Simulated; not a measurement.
# LaBi2ClO4 (P4/mmm): breakdown of dispersion, smearing and cutoff terms

A script is to give a breakdown of dispersion, smearing and cutoff terms; the system is LaBi2ClO4 (P4/mmm).

All numbers are computed with an electronic-structure code, driven from Python. The levels of theory stand in the script.

### Step 1. The system

It takes space group P4/mmm (No. 123, tetragonal). The conventional cell has a = 3.989 Å, b = 3.989 Å, c = 9.333 Å, α = 90.00°, β = 90.00°, γ = 90.00°. La (site symmetry 4/mmm) is surrounded by 8 O at 2.50 Å. Around Bi (site symmetry 4mm) lie 4 O at 2.27 Å. Cl (site symmetry 4/mmm) is surrounded by 8 Bi at 3.50 Å. O (site symmetry 2mm) is surrounded by 2 Bi at 2.27 Å and 2 La at 2.50 Å.

Input file labi2clo4.xyz:

```xyz
8
Lattice="3.988897 0.0 0.0 0.0 3.988897 0.0 0.0 0.0 9.333185" Properties=species:S:1:pos:R:3 pbc="T T T"
La    0.00000000    0.00000000    0.00000000
Bi    1.99444850    1.99444850    2.59814404
Bi    1.99444850    1.99444850    6.73504096
Cl    0.00000000    0.00000000    4.66659250
O     0.00000000    1.99444850    1.50876535
O     0.00000000    1.99444850    7.82441965
O     1.99444850    0.00000000    1.50876535
O     1.99444850    0.00000000    7.82441965
```

### Step 2. The script

Input file terms_labi2clo4.py:

```python
'''Taking single terms out of the free energy of LaBi2ClO4.'''

import warnings

import dft as az

MESH = (6, 6, 4)
FILLING = 'fixed'

warnings.simplefilter('ignore', az.DeckWarning)

system = az.Crystal.from_extxyz('labi2clo4.xyz')

calculation = (
    system.calculation()
    .kpoints(*MESH, center='gamma')
    .occupations(FILLING)
)
with_term = calculation.functional('pbesol', dispersion='d3bjatm').basis(420).cutoff_correction(670).run(threads=1, pin='off').report
without = calculation.functional('pbesol').basis(420).run(threads=1, pin='off').report
finer = calculation.functional('pbesol').basis(670).run(threads=1, pin='off').report
removed = az.free_energy_without(with_term, az.EnergyTerm.DISPERSION)
print(f'dispersion term            {with_term["components"]["e_disp"]:.5f} eV')
print(f'F less dispersion          {removed:.5f} eV, run without it {without["free_energy_ev"]:.5f} eV')
print(f'F less smearing term       {az.free_energy_without(without, az.EnergyTerm.SMEARING):.5f} eV')
print(f'estimated gain to 670 eV   {with_term["cutoff_correction"]["energy_ev"]:.5f} eV, found {finer["free_energy_ev"] - without["free_energy_ev"]:.5f} eV')
```

### Step 3. The calls as engine input

The engine receives this input (first run):

```yaml
crystal:
  lattice:
    - [3.988897, 0.0, 0.0]
    - [0.0, 3.988897, 0.0]
    - [0.0, 0.0, 9.333185]
  atoms:
    - { symbol: La, position: [0.0, 0.0, 0.0] }
    - { symbol: Bi, position: [0.5, 0.5, 0.27837699992017734] }
    - { symbol: Bi, position: [0.5, 0.5, 0.7216230000798227] }
    - { symbol: Cl, position: [0.0, 0.0, 0.5] }
    - { symbol: O, position: [0.0, 0.5, 0.1616559995328497] }
    - { symbol: O, position: [0.0, 0.5, 0.8383440004671503] }
    - { symbol: O, position: [0.5, 0.0, 0.1616559995328497] }
    - { symbol: O, position: [0.5, 0.0, 0.8383440004671503] }
basis:
  ecutwfc: 420.0
kpoints:
  mp_grid:
    grid: [6, 6, 4]
    shift: [0.0, 0.0, 0.0]
hamiltonian:
  xc: pbesol
  dispersion: d3bjatm
scf:
  occupations:
    method: fixed
output:
  cutoff_correction: 670.0
```

### Step 4. The run

On the command line:

```
> python terms_labi2clo4.py
```

The program printed:

```text
dispersion term            -1.80005 eV
F less dispersion          -33955.43764 eV, run without it -33955.43764 eV
F less smearing term       -33955.43764 eV
estimated gain to 670 eV   -0.03028 eV, found -0.03035 eV
```

Run time: 36 s. Hardware: 1 thread of Intel Xeon Platinum 8259CL at 2.50GHz (Skylake/Cascade Lake), shared host; peak memory 0.73 GiB.

### Step 5. Inputs of later runs

The engine's inputs for the other runs:

Run 2, against run 1:

```diff
@@ -23 +22,0 @@
-  dispersion: d3bjatm
@@ -27,2 +25,0 @@
-output:
-  cutoff_correction: 670.0
```

Run 3, against run 1:

```diff
@@ -16 +16 @@
-  ecutwfc: 420.0
+  ecutwfc: 670.0
@@ -23 +22,0 @@
-  dispersion: d3bjatm
@@ -27,2 +25,0 @@
-output:
-  cutoff_correction: 670.0
```

### Step 6. Run by run

The 3 runs, in the order started:

```
run  cutoff (eV)  dispersion  energy (eV/atom)  gap on the mesh (eV)  SCF cycles  CPU time (s)
  1          420     d3bjatm        -4244.6547                  1.25           7            11
  2          420     not set        -4244.4297                  1.25           7           7.9
  3          670     not set        -4244.4335                  1.25           7            15
```

### Step 7. Outcome

```
       quantity        value
dispersion term  -1.80005 eV
  runs compared            3
```

**Reading.** All 3 runs converged. Spin-orbit coupling, which matters for elements this heavy, is left out. The structure comes from a database of computed cells and needn't be a stable or known phase.
